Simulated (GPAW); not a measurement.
Crystal: Mn3Al.

```xyz
4
Lattice="0.0000 2.8580 2.8580 2.8580 0.0000 2.8580 2.8580 2.8580 0.0000" Properties=species:S:1:pos:R:3 pbc="T T T"
Mn    0.0000    0.0000    0.0000
Mn    1.4290    1.4290    1.4290
Mn    4.2870    4.2870    4.2870
Al    2.8580    2.8580    2.8580
```

The cell comes from a database or a generator and needn't be the stable form of this composition.

Base run:

| Property | Result |
| --- | --- |
| Program | GPAW 26.7.0 |
| Functional | PBEsol |
| Potentials or basis | PAW data sets generated in the run's folder for this functional |
| Cutoff | 600 eV |
| Basis | pw |
| k mesh | 7 × 7 × 7 |
| Occupations | fermi-dirac, width 0.05 eV |
| Spin | collinear spin, ferromagnetic start |
| Starting moments | [4.0, 4.0, 4.0, 0.0] μB |
| Hubbard terms | Mn d U = 4 eV |

Its results: pressure 50.9 GPa; net moment 10.71 μB per cell; site moments Mn +3.79, +3.48; Al -0.17 μB.

**Question.** After a change of settings the same cell gave: pressure 31.4 GPa; net moment 9.16 μB per cell; site moments Mn +3.22, +2.95; Al -0.14 μB. Which change was it?
A. hubbard terms from Mn d U = 4 eV to none
B. hubbard terms from Mn d U = 4 eV to Mn d U = 6 eV
C. hubbard terms from Mn d U = 4 eV to Mn d U = 2 eV

**Answer.** C.

Caveats: the pressure on the cell as given is tens of GPa; the U is typed as a test and isn't derived for this compound.

Wall times with 4 atoms in the input: PBEsol+U band structure (6 runs), 3.9 to 5.1 min each; PBEsol band structure, 4.6 min. They ran on one thread of Arm Neoverse V2. The times give a sense of scale, and aren't a controlled comparison. The hosts were shared with other jobs, which can slow a run.
